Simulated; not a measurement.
# GaMe3 on CdTe (111), part 2 of 3

Aim: for CdTe, adsorb GaMe3 from several starts and take the binding apart.

DFT PBE+D3(BJ), scalar-relativistic, plane waves, PAW.

## (3) GaMe3, flat, over a bridge (Te-Te) site

The COD entry's cell or inner coordinates are ideal or old and differ from later refinements, so a difference from it is no clean test against experiment.

input.yaml reads:

```yaml
crystal:
  lattice:
    - [9.2158675514, 0.0, 0.0]
    - [-4.6079337757, 7.9811754174, 0.0]
    - [0.0, 0.0, 24.7606527162]
  atoms:
    - { symbol: Te, position: [0.5, 0.0, 0.3230932598] }
    - { symbol: Te, position: [0.5, 0.5, 0.3230932598] }
    - { symbol: Te, position: [0.0, 0.0, 0.3230932598] }
    - { symbol: Te, position: [0.0, 0.5, 0.3230932598] }
    - { symbol: Cd, position: [0.1666666667, 0.8333333333, 0.3610805679] }
    - { symbol: Cd, position: [0.1666666667, 0.3333333333, 0.3610805679] }
    - { symbol: Cd, position: [0.6666666667, 0.8333333333, 0.3610805679] }
    - { symbol: Cd, position: [0.6666666667, 0.3333333333, 0.3610805679] }
    - { symbol: Te, position: [0.6666666667, 0.8333333333, 0.4836565448] }
    - { symbol: Te, position: [0.6666666667, 0.3333333333, 0.4836565448] }
    - { symbol: Te, position: [0.1666666667, 0.8333333333, 0.4836565448] }
    - { symbol: Te, position: [0.1666666667, 0.3333333333, 0.4836565448] }
    - { symbol: Cd, position: [0.3333333333, 0.6666666667, 0.5039996092] }
    - { symbol: Cd, position: [0.3333333333, 0.1666666667, 0.5039996092] }
    - { symbol: Cd, position: [0.8333333333, 0.6666666667, 0.5039996092] }
    - { symbol: Cd, position: [0.8333333333, 0.1666666667, 0.5039996092] }
    - { symbol: Ga, position: [0.6182466111, -0.0003594343, 0.6376148268] }
    - { symbol: C, position: [0.8590709633, 0.1716319035, 0.6376148268] }
    - { symbol: H, position: [0.9029982951, 0.2018897095, 0.6791848133] }
    - { symbol: H, position: [0.929633212, 0.1230351153, 0.6164926049] }
    - { symbol: H, position: [0.8758123667, 0.2837936587, 0.6172114874] }
    - { symbol: C, position: [0.4462544436, 0.0684634047, 0.6376148268] }
    - { symbol: H, position: [0.4166666667, 0.0833333333, 0.5960811882] }
    - { symbol: H, position: [0.3336915903, -0.0273245449, 0.6577475755] }
    - { symbol: H, position: [0.4947989844, 0.1870802053, 0.6590641805] }
    - { symbol: C, position: [0.549410748, -0.2411858232, 0.6376148268] }
    - { symbol: H, position: [0.5341871679, -0.2857372132, 0.5960852269] }
    - { symbol: H, position: [0.6455336023, -0.2577047645, 0.6576223769] }
    - { symbol: H, position: [0.4310356927, -0.311363776, 0.6591853405] }
basis:
  ecutwfc: 420
kpoints:
  mp_grid: { grid: [2, 2, 1] }
hamiltonian:
  xc: pbe
  dispersion: d3bj
scf:
  occupations: { method: gaussian, width: 0.05 }
output:
  forces: true
  eigenvalues: true
  write_density: true
  write_potential: true
  elf: true
  volumetric_format: npy
relax:
  adjacent_minimum: "off"
  f_tol: 0.04
  max_steps: 100
  constraints: [{ sites: [0, 1, 2, 3, 4, 5, 6, 7] }]
efield:
  axis: 3
  dipole_correction: true
  ramp_width: 0.04
```

Started as:

```sh
$ dft run input.yaml --threads 4 --pin off --max-ram 12288MiB --backend cpu --events-out ev --progress --plain --runs-dir out
```

The log of the run:

```text
Warning: RAYON_NUM_THREADS=4 ignored (pool sized by the plan → 4); use --threads N
[... 12 set-up lines as earlier in the session ...]
Crystal: 29 atoms, lattice volume = 1821.232 Å³
Basis set: ecut = 420 eV, 35663 PW (Γ), exchange–correlation on 128×128×360 points (8 copies of the dense FFT grid, shifted against one another)
Bands: 194, of which v1, the nominal top of the filled ones, is band 161 counted from 1 (160 counted from 0)
[... 1 set-up line as earlier in the session ...]
Space group: P1 (ITA 1), of the structure as read, at distance tolerance 1.2e-4 Å
k-points: 4
[... 14 set-up lines as earlier in the session ...]
SCF iter   1: F=—  HF=-126563.097025 eV  |F-HF|=—  |Δ(HF+E_count)|=         —  Δρ=1.92e-3  dr2=5.44e-1  ethr=1.77e-3  p=0.794 e·Å  D=7.89e-2 V/Å  ΔV_dip=-1.95 eV  dr2_dipole=1.78e-1  V_vac-E_F(+/−)=3.56/5.52 eV  ⟨swp⟩=8.0  Hψ=3388  notcnv=0  defer=65
efield: sawtooth ramp at fractional position 0.9811 (placed from the atoms, in the widest stretch of the axis that holds none; the zero of the levels goes with the place), width 0.0400; the density the first Hamiltonian is built on has a dipole p = 0.794 e·Å; the dipole correction subtracts the counter field D = 7.89e-2 V/Å, which shifts the + side's vacuum level by -1.95 eV against the − side's; the planar-averaged density in the ramp window peaks in size at 2.1e-5 e/Å³
preconditioner: auto → LDOS  [insulator: Δε(μ)=0.103 eV  Ē_g=11.040 eV  σ=0.050 eV  W_gap=0.85  n_scr=250 (ndim 8)  ℏωp=11.6 eV  f_vac=0.620  D(μ)=5.46/eV (n_scr^D=4)  ε∞_Penn≈2.1  β→1.0]
SCF iter   2: F=—  HF=-126563.130694 eV  |F-HF|=—  |Δ(HF+E_count)|=   3.37e-2  Δρ=2.14e-3  dr2=2.63e-1  ethr=1.69e-4  p=1.180 e·Å  D=1.17e-1 V/Å  ΔV_dip=-2.90 eV  dr2_dipole=5.81e-2  V_vac-E_F(+/−)=2.77/5.67 eV  ⟨swp⟩=3.0  Hψ=1279  notcnv=0  defer=101
SCF iter   3: F=—  HF=-126563.088058 eV  |F-HF|=—  |Δ(HF+E_count)|=   4.26e-2  Δρ=9.32e-4  dr2=9.48e-2  ethr=8.17e-5  p=1.071 e·Å  D=1.06e-1 V/Å  ΔV_dip=-2.64 eV  dr2_dipole=1.68e-2  V_vac-E_F(+/−)=3.02/5.66 eV  ⟨swp⟩=2.0  Hψ=1062  notcnv=0  defer=101
SCF iter   4: F=—  HF=-126563.075122 eV  |F-HF|=—  |Δ(HF+E_count)|=   1.29e-2  Δρ=2.84e-4  dr2=8.71e-3  ethr=2.94e-5  p=1.046 e·Å  D=1.04e-1 V/Å  ΔV_dip=-2.57 eV  dr2_dipole=9.85e-4  V_vac-E_F(+/−)=3.08/5.65 eV  ⟨swp⟩=2.0  Hψ=1004  notcnv=0  defer=101
SCF iter   5: F=—  HF=-126563.077355 eV  |F-HF|=—  |Δ(HF+E_count)|=   2.23e-3  Δρ=3.64e-4  dr2=2.51e-2  ethr=2.70e-6  p=1.062 e·Å  D=1.06e-1 V/Å  ΔV_dip=-2.61 eV  dr2_dipole=4.85e-3  V_vac-E_F(+/−)=3.05/5.66 eV  ⟨swp⟩=2.0  Hψ=1203  notcnv=0  defer=101
SCF iter   6: F=—  HF=-126563.075768 eV  |F-HF|=—  |Δ(HF+E_count)|=   1.59e-3  Δρ=5.83e-5  dr2=4.88e-4  ethr=2.70e-6  p=1.065 e·Å  D=1.06e-1 V/Å  ΔV_dip=-2.62 eV  dr2_dipole=1.13e-4  V_vac-E_F(+/−)=3.05/5.67 eV  ⟨swp⟩=2.0  Hψ=918  notcnv=0  defer=101
SCF iter   7: F=—  HF=-126563.075790 eV  |F-HF|=—  |Δ(HF+E_count)|=   2.25e-5  Δρ=6.86e-5  dr2=7.87e-4  ethr=1.52e-7  p=1.069 e·Å  D=1.06e-1 V/Å  ΔV_dip=-2.63 eV  dr2_dipole=1.83e-4  V_vac-E_F(+/−)=3.04/5.67 eV  ⟨swp⟩=2.0  Hψ=1153  notcnv=0  defer=101
SCF iter   8: F=-126563.075733 eV  HF=-126563.075749 eV  |F-HF|=1.56e-5  |Δ(HF+E_count)|=   4.20e-5  Δρ=1.80e-5  dr2=2.09e-5  ethr=1.24e-8  p=1.067 e·Å  D=1.06e-1 V/Å  ΔV_dip=-2.63 eV  dr2_dipole=1.13e-8  V_vac-E_F(+/−)=3.04/5.67 eV  ⟨swp⟩=30.2  Hψ=8329  notcnv=0
SCF 1 converged in 8 iterations: F = -126563.075733 eV  dr2 = 2.09e-5
relax step   1: F+E_penalty+E_count = -126563.07573294 eV  Δ(F+E_penalty+E_count) = +0.000e0 eV  max|allowed force component| = 4.662e-1 eV/Å  Δτ_max = 0.0000 Å  (8 SCF iters, dr2 threshold 4.00e-5 eV, accepted)
[... from here on, the SCF cycles and remarks between the steps are left out, and one step in 2 is shown ...]
relax step   2: F+E_penalty+E_count = -126563.14730395 eV  Δ(F+E_penalty+E_count) = -7.157e-2 eV  max|allowed force component| = 2.684e-1 eV/Å  Δτ_max = 0.1944 Å  (7 SCF iters, dr2 threshold 1.36e-5 eV, accepted)
relax step   4: F+E_penalty+E_count = -126563.20151322 eV  Δ(F+E_penalty+E_count) = -2.857e-2 eV  max|allowed force component| = 1.772e-1 eV/Å  Δτ_max = 0.1989 Å  (8 SCF iters, dr2 threshold 3.26e-6 eV, accepted)
relax step   6: F+E_penalty+E_count = -126563.26307886 eV  Δ(F+E_penalty+E_count) = -3.365e-2 eV  max|allowed force component| = 1.756e-1 eV/Å  Δτ_max = 0.1948 Å  (6 SCF iters, dr2 threshold 4.39e-5 eV, accepted)
relax step   8: F+E_penalty+E_count = -126563.32259298 eV  Δ(F+E_penalty+E_count) = -2.486e-2 eV  max|allowed force component| = 1.782e-1 eV/Å  Δτ_max = 0.1934 Å  (8 SCF iters, dr2 threshold 7.91e-6 eV, accepted)
relax step  10: F+E_penalty+E_count = -126563.36209393 eV  Δ(F+E_penalty+E_count) = -1.803e-2 eV  max|allowed force component| = 6.386e-1 eV/Å  Δτ_max = 0.1992 Å  (7 SCF iters, dr2 threshold 8.51e-5 eV, accepted)
relax step  12: F+E_penalty+E_count = -126563.43674030 eV  Δ(F+E_penalty+E_count) = -3.289e-2 eV  max|allowed force component| = 1.907e-1 eV/Å  Δτ_max = 0.1988 Å  (8 SCF iters, dr2 threshold 3.23e-5 eV, accepted)
relax step  14: F+E_penalty+E_count = -126563.54381349 eV  Δ(F+E_penalty+E_count) = -6.974e-2 eV  max|allowed force component| = 2.010e-1 eV/Å  Δτ_max = 0.1969 Å  (6 SCF iters, dr2 threshold 1.47e-5 eV, accepted)
relax step  16: F+E_penalty+E_count = -126563.86497025 eV  Δ(F+E_penalty+E_count) = -1.897e-1 eV  max|allowed force component| = 3.974e-1 eV/Å  Δτ_max = 0.1986 Å  (6 SCF iters, dr2 threshold 8.28e-5 eV, accepted)
relax step  18: F+E_penalty+E_count = -126564.19605526 eV  Δ(F+E_penalty+E_count) = -1.449e-1 eV  max|allowed force component| = 2.990e-1 eV/Å  Δτ_max = 0.1951 Å  (6 SCF iters, dr2 threshold 1.00e-4 eV, accepted)
relax step  20: F+E_penalty+E_count = -126564.35240966 eV  Δ(F+E_penalty+E_count) = -6.247e-2 eV  max|allowed force component| = 1.068e-1 eV/Å  Δτ_max = 0.1950 Å  (6 SCF iters, dr2 threshold 1.50e-5 eV, accepted)
relax step  22: F+E_penalty+E_count = -126564.40353649 eV  Δ(F+E_penalty+E_count) = -1.641e-2 eV  max|allowed force component| = 1.345e-1 eV/Å  Δτ_max = 0.2000 Å  (7 SCF iters, dr2 threshold 2.95e-6 eV, accepted)
relax step  24: F+E_penalty+E_count = -126564.43278665 eV  Δ(F+E_penalty+E_count) = -1.429e-2 eV  max|allowed force component| = 2.285e-1 eV/Å  Δτ_max = 0.1952 Å  (7 SCF iters, dr2 threshold 1.73e-5 eV, accepted)
relax step  26: F+E_penalty+E_count = -126564.48830738 eV  Δ(F+E_penalty+E_count) = -3.891e-2 eV  max|allowed force component| = 4.664e-1 eV/Å  Δτ_max = 0.1951 Å  (6 SCF iters, dr2 threshold 1.00e-4 eV, accepted)
relax step  28: F+E_penalty+E_count = -126564.60269823 eV  Δ(F+E_penalty+E_count) = -6.060e-2 eV  max|allowed force component| = 4.027e-1 eV/Å  Δτ_max = 0.1934 Å  (6 SCF iters, dr2 threshold 1.00e-4 eV, accepted)
relax step  30: F+E_penalty+E_count = -126564.68619357 eV  Δ(F+E_penalty+E_count) = -2.573e-2 eV  max|allowed force component| = 1.402e-1 eV/Å  Δτ_max = 0.1949 Å  (9 SCF iters, accepted)
relax step  32: F+E_penalty+E_count = -126564.71458924 eV  Δ(F+E_penalty+E_count) = -1.948e-2 eV  max|allowed force component| = 1.002e-1 eV/Å  Δτ_max = 0.1193 Å  (7 SCF iters, dr2 threshold 4.18e-5 eV, accepted)
relax step  34: F+E_penalty+E_count = -126564.73462535 eV  Δ(F+E_penalty+E_count) = -9.312e-3 eV  max|allowed force component| = 5.887e-2 eV/Å  Δτ_max = 0.1865 Å  (9 SCF iters, accepted)
relax step  36: F+E_penalty+E_count = -126564.74216491 eV  Δ(F+E_penalty+E_count) = -2.253e-3 eV  max|allowed force component| = 5.585e-2 eV/Å  Δτ_max = 0.0835 Å  (8 SCF iters, dr2 threshold 6.51e-6 eV, accepted)
relax step  38: F+E_penalty+E_count = -126564.74410620 eV  Δ(F+E_penalty+E_count) = -5.374e-4 eV  max|allowed force component| = 1.179e-2 eV/Å  Δτ_max = 0.0401 Å  (7 SCF iters, accepted)
relax step  39: F+E_penalty+E_count = -126564.74424731 eV  Δ(F+E_penalty+E_count) = -1.411e-4 eV  max|allowed force component| = 1.704e-2 eV/Å  Δτ_max = 0.0428 Å  (7 SCF iters, accepted)
WARN: The output density's exchange-correlation potential varies sharply where the density is thin. Do not read a vacuum level from v_tot or v_xc, or from such a field of the output density. On a cell that repeats whose density bears no net charge and no dipole along the vacuum's axis use v_es (v_loc + v_h of the components); under efield.dipole_correction with no amplitude use v_es + v_field, which holds any external_charges[].barrier, or the levels of the report's work_function block, which leave it out; under a non-zero efield.amplitude the vacuum is tilted and has no level; on a cell that repeats and bears such a dipole with no correction it is tilted too, and efield.dipole_correction with no amplitude gives each side of its ramp a level where efield: is served; in a cell that repeats whose density bears a net charge (total_charge, or a fill off its count) it is curved and has none; of a slab under crystal.periodic whose density bears no net charge use v_es, which has a level on each side, short of where the two are joined; of another it falls or rises all the way out and has none; of a slab beside external_charges read slab_vacuum_level instead, which it has where they leave it neutral. The grid or the basis barely resolves most such structure, and the values can differ between equally converged runs; as a rule a tighter scf.convergence.dr2_threshold does not remove it. Where the density itself ripples (under the LDA too) a higher basis.ecutwfc lessens it. The files hold the spikes' plane waves up to the density's cutoff. Files: v_tot_of_output_density and the like, and their columns of v_z.tsv (output.write_potential); v_xc_of_output_density and the like, and their columns of v_comp_z.tsv (output.write_potential_components). Measured: with its Gaussian average of σ = 0.25 Å subtracted twice, the exchange-correlation potential is over 0.1 eV at 2870 of the grid points where the equally averaged density (valence and model cores) is under 1e-3 e/Å³, and 0.898 eV at the most among them, at an averaged density of 7.8e-4 e/Å³. The input density's (outcome.potential() and, of a run that writes arrays, v_tot and v_xc) is over 0.1 eV, so measured, at 2863 points of its own thin density, 0.893 eV at the most. See output.write_potential in the manual, Limitations
SCF converged after 7 iterations
Free energy (F): -126564.744247 eV
Harris-Foulkes:  -126564.744247 eV  (|F-HF|=2.14e-8)
Internal energy: -126564.744247 eV  (E = F + TS)
E sigma→0 (E₀):  -126564.744247 eV
Fermi energy:    -0.709847 eV
Dipole field:    D = -0.013381 V/Å  (p = -0.134674 e·Å, saw-weighted, corrected)
Work function:   Φ+ = 5.0541 eV   Φ− = 4.7228 eV
Levels:          The Fermi level and band energies are counted from a zero that moves with the ramp; work functions are not
--- Per-component energies (eV) ---
  E_band       = -9138.926919
  E_kinetic    = 5990.636989
  E_local      = -311155.932457  (includes V_loc(G=0)·N_el)
  E_nonlocal   = -1695.688758
  E_hartree    = 154235.223773
  E_xc         = -2699.986161
  E_vxc        = -2943.126170  (∫ρ·V_xc dr)
  E_paw        = -72255.537781  (= ΣΔE_a)
  E_vpaw       = -7796.960433  (= ΣTr[D̂ρ^β])
  E_aug_tail   = -0.013703  (compensation charges beyond the density's cutoff)
  E_efield     = 0.000901  (sawtooth field / dipole correction)
  E_vefield    = -8.284755  (∫n·V_field dr)
  E_ewald      = 101021.595103
  E_disp       = -5.042154  (pairwise vdW)
  E_smearing   = -0.000000  (= −TS)
  E_closure    = -0.000000  (closes the sum)
  Σ components = -126564.744247   (vs F -126564.744247, Δ=0.00e0)
--- Forces (eV/Å), atoms counted from 1 ---
  atom   1  Te    -0.02412282    -0.05207759    -0.00459759
  atom   2  Te    -0.00142348    -0.04872930     0.04339398
  atom   3  Te     0.02111887    -0.05475194    -0.01322785
  atom   4  Te     0.00496018    -0.02550882     0.01507678
  atom   5  Cd    -0.01279454     0.11623149     0.01220958
  atom   6  Cd     0.03854111     0.01221204    -0.00340969
  atom   7  Cd     0.00899662     0.03484243    -0.05684439
  atom   8  Cd    -0.03592391     0.01704506     0.02157565
  atom   9  Te    -0.00211097     0.01390385    -0.01704457
  atom  10  Te     0.01364751    -0.00507036    -0.00692018
  atom  11  Te     0.00084189    -0.00391787    -0.00276211
  atom  12  Te    -0.01306299    -0.00200264    -0.00850317
  atom  13  Cd     0.00514694     0.00168826     0.00074845
  atom  14  Cd    -0.00123054    -0.00104465     0.00114547
  atom  15  Cd    -0.00296404     0.00265908     0.00041236
  atom  16  Cd     0.00170899    -0.00575516     0.01086392
  atom  17  Ga     0.00429422    -0.00268258    -0.01531852
  atom  18  C     -0.00437868    -0.00384856     0.00457798
  atom  19  H      0.00252774    -0.00100291     0.00178378
  atom  20  H     -0.00264364    -0.00071959     0.00254020
  atom  21  H     -0.00049701    -0.00020865     0.00022759
  atom  22  C     -0.00185806     0.00389631     0.00897261
  atom  23  H      0.00451612     0.00464288     0.00178098
  atom  24  H     -0.00143184     0.00140082    -0.00936640
  atom  25  H      0.00025238    -0.00726389     0.00440658
  atom  26  C     -0.00989837     0.00216393     0.00730660
  atom  27  H      0.00680654     0.00878437     0.00659600
  atom  28  H     -0.00485470     0.00035714     0.00312921
  atom  29  H      0.00580382    -0.00533330    -0.00875456
  max |Σ_I F_I| component: 9.01e-5 eV/Å
--- Band table (eV) ---
[... 4 lines left out ...]
--- Relaxed structure (39 steps of the walk, 39 accepted, 0 SCFs on fresh bases) ---
  F+E_penalty+E_count = -126564.74424731 eV   max|allowed force component| = 1.704e-2 eV/Å
  atoms:
    - { symbol: Te, position: [0.5, 0.0, 0.3230932597999999] }
    - { symbol: Te, position: [0.5, 0.5000000000000001, 0.3230932597999999] }
    - { symbol: Te, position: [0.0, 0.0, 0.3230932597999999] }
    - { symbol: Te, position: [5.551115123125783e-17, 0.5000000000000001, 0.3230932597999999] }
    - { symbol: Cd, position: [0.16666666670000005, 0.8333333333000001, 0.3610805679] }
    - { symbol: Cd, position: [0.1666666667, 0.3333333333, 0.3610805679] }
    - { symbol: Cd, position: [0.6666666667000001, 0.8333333333000001, 0.3610805679] }
    - { symbol: Cd, position: [0.6666666667, 0.3333333333, 0.3610805679] }
    - { symbol: Te, position: [0.7561213212387141, 1.0111828306481352, 0.4759157587663906] }
    - { symbol: Te, position: [0.7495529743635884, 0.5025977450264568, 0.4833837900185885] }
    - { symbol: Te, position: [0.2513051636605056, 1.0042162810403892, 0.4821125285912708] }
    - { symbol: Te, position: [0.25517019734389007, 0.5061689540080982, 0.483398013669932] }
    - { symbol: Cd, position: [0.4168872419890316, 0.8380314149750127, 0.44456433843060916] }
    - { symbol: Cd, position: [0.41878115173045916, 0.3389516929679848, 0.44384211158865605] }
    - { symbol: Cd, position: [0.9193767605792913, 0.8349616659714335, 0.44489410857627065] }
    - { symbol: Cd, position: [0.9273774120399777, 0.3531745646623607, 0.4425983165524006] }
    - { symbol: Ga, position: [0.7505321685670908, -0.002350254086964106, 0.5976880400492993] }
    - { symbol: C, position: [0.9968689579340339, 0.1496036882703888, 0.6040613480901882] }
    - { symbol: H, position: [1.0326690762791484, 0.1631921454341076, 0.646957347151048] }
    - { symbol: H, position: [1.0672747555691384, 0.09932215717887523, 0.5830456207617027] }
    - { symbol: H, position: [1.0367983596498112, 0.2753926091976363, 0.588278124715514] }
    - { symbol: C, position: [0.598117890920316, 0.09104997307818656, 0.6050770122125384] }
    - { symbol: H, position: [0.4720881072255918, 0.004807283024895934, 0.5895303483435825] }
    - { symbol: H, position: [0.5855871294204528, 0.11268197844919112, 0.6481200823631432] }
    - { symbol: H, position: [0.6472296818357892, 0.211972651270861, 0.5842737561583806] }
    - { symbol: C, position: [0.6570038902228587, -0.24861004428689126, 0.6034128084875666] }
    - { symbol: H, position: [0.5406916501727281, -0.3192195677564481, 0.5800949958589716] }
    - { symbol: H, position: [0.7467695467854524, -0.2865083307061056, 0.5899766486167861] }
    - { symbol: H, position: [0.6263454946188953, -0.2866446200955856, 0.6459244124430694] }
```

Wall time 10 min (4 threads of Intel Xeon 6975P-C (Granite Rapids), shared host); peak memory 5.8 GiB.

The steps of the relaxation:

| step | E - E(step 1) (eV/cell) | largest force component (eV/Å) |
| --- | --- | --- |
| 1 | 0.0000 | 0.4662 |
| 2 | -0.0716 | 0.2684 |
| 3 | -0.0972 | 0.1238 |
| 4 | -0.1258 | 0.1772 |
| 5 | -0.1537 | 0.2095 |
| 6 | -0.1873 | 0.1756 |
| 7 | -0.2220 | 0.1249 |
| 8 | -0.2469 | 0.1782 |
| 9 | -0.2683 | 0.2918 |
| 10 | -0.2864 | 0.6386 |
| 11 | -0.3281 | 0.3388 |
| 12 | -0.3610 | 0.1907 |
| 13 | -0.3983 | 0.2158 |
| 14 | -0.4681 | 0.2010 |
| 15 | -0.5996 | 0.3088 |
| 16 | -0.7892 | 0.3974 |
| 17 | -0.9755 | 0.3794 |
| 18 | -1.1203 | 0.2990 |
| 19 | -1.2142 | 0.1915 |
| 20 | -1.2767 | 0.1068 |
| 21 | -1.3114 | 0.0974 |
| 22 | -1.3278 | 0.1345 |
| 23 | -1.3428 | 0.1329 |
| 24 | -1.3571 | 0.2285 |
| 25 | -1.3737 | 0.3764 |
| 26 | -1.4126 | 0.4664 |
| 27 | -1.4664 | 0.4520 |
| 28 | -1.5270 | 0.4027 |
| 29 | -1.5847 | 0.0788 |
| 30 | -1.6105 | 0.1402 |
| 31 | -1.6194 | 0.2044 |
| 32 | -1.6389 | 0.1002 |
| 33 | -1.6496 | 0.0551 |
| 34 | -1.6589 | 0.0589 |
| 35 | -1.6642 | 0.0807 |
| 36 | -1.6664 | 0.0558 |
| 37 | -1.6678 | 0.0204 |
| 38 | -1.6684 | 0.0118 |
| 39 | -1.6685 | 0.0170 |

Step 1 is the start.

Read from this run: gap on the mesh 1.28 eV; ionisation potential 5.69 eV (top face), 5.36 eV (bottom face); electron affinity 4.42 eV (top face), 4.08 eV (bottom face); dipole along +c -0.135 e·Å per cell.

Plane-averaged electrostatic potential energy of an electron across the slab, counted from the valence-band top:

(z (Å), V (eV)): (2.20, 5.36), (2.48, 5.36), (3.03, 5.36), (3.30, 5.36), (3.85, 5.36), (4.13, 5.36), (4.68, 5.36), (4.95, 5.35), (5.50, 5.32), (5.78, 5.27), (6.33, 4.95), (6.60, 4.49), (7.15, 1.42), (7.43, 0.08), (7.98, 0.69), (8.25, -1.95), (8.80, -5.13), (9.08, -3.30), (9.35, -1.61), (9.90, 1.06), (10.18, 0.54), (10.73, -2.60), (11.00, -4.51), (11.55, -3.31), (11.83, -0.27), (12.38, 0.19), (12.66, 0.76), (13.21, 4.20), (13.48, 4.75), (14.03, 4.17), (14.31, 2.54), (14.86, 0.60), (15.13, 1.50), (15.41, 3.29), (15.96, 4.51), (16.23, 4.89), (16.78, 5.59), (17.06, 5.65), (17.61, 5.69), (17.88, 5.69), (18.43, 5.69), (18.71, 5.69), (19.26, 5.69), (19.53, 5.69), (20.08, 5.69), (20.36, 5.69), (20.91, 5.69), (21.18, 5.69), (21.73, 5.69), (22.01, 5.69)

Density in a lattice plane of the grid's cell (edges 9.22 and 24.76 Å, at 0.000 of the third edge), which holds Te and Ga and H.

Ten even steps from ' ' (0.00 e/Å³) to '@' (42.22 e/Å³):
```
                
                
                
                
                
                
                
            @@  
                
    ..          
                
                
                
..      ..      
                
                
                
                
                
                
```
Columns run along the first of these edges and rows up along the second, over one cell in 8 and 20 even steps from the bottom left corner. Atoms in the plane (fractional): Te at (0.50, 0.32), Te at (0.00, 0.32), Te at (0.76, 0.48), Te at (0.25, 0.48), Ga at (0.75, 0.60), H at (0.47, 0.59).

ELF in the same plane.

Ten even steps from ' ' (0.00) to '@' (0.97):
```
                
                
                
                
                
        ::      
        ++::....
++..  %%@@##::==
....##  ::....  
  **  **  ##::##
..**==**..**::**
................
::**..**::**..**
::##  ##::##  ##
##==  ==##==  ==
..      ..      
                
                
                
                
```
Columns run along the first of these edges and rows up along the second, over one cell in 8 and 20 even steps from the bottom left corner. Atoms in the plane (fractional): Te at (0.50, 0.32), Te at (0.00, 0.32), Te at (0.76, 0.48), Te at (0.25, 0.48), Ga at (0.75, 0.60), H at (0.47, 0.59).

Both are smooth fields of the valence electrons: close to the nuclei they are not physical.

Maxima of ELF outside the ion cores: 1.00 at H; 0.90 on the C–Ga line, 0.8 Å from C; 0.83 beside Te, off the lines to its neighbours, 1.4 Å from Te.

[end of part 2 of 3]
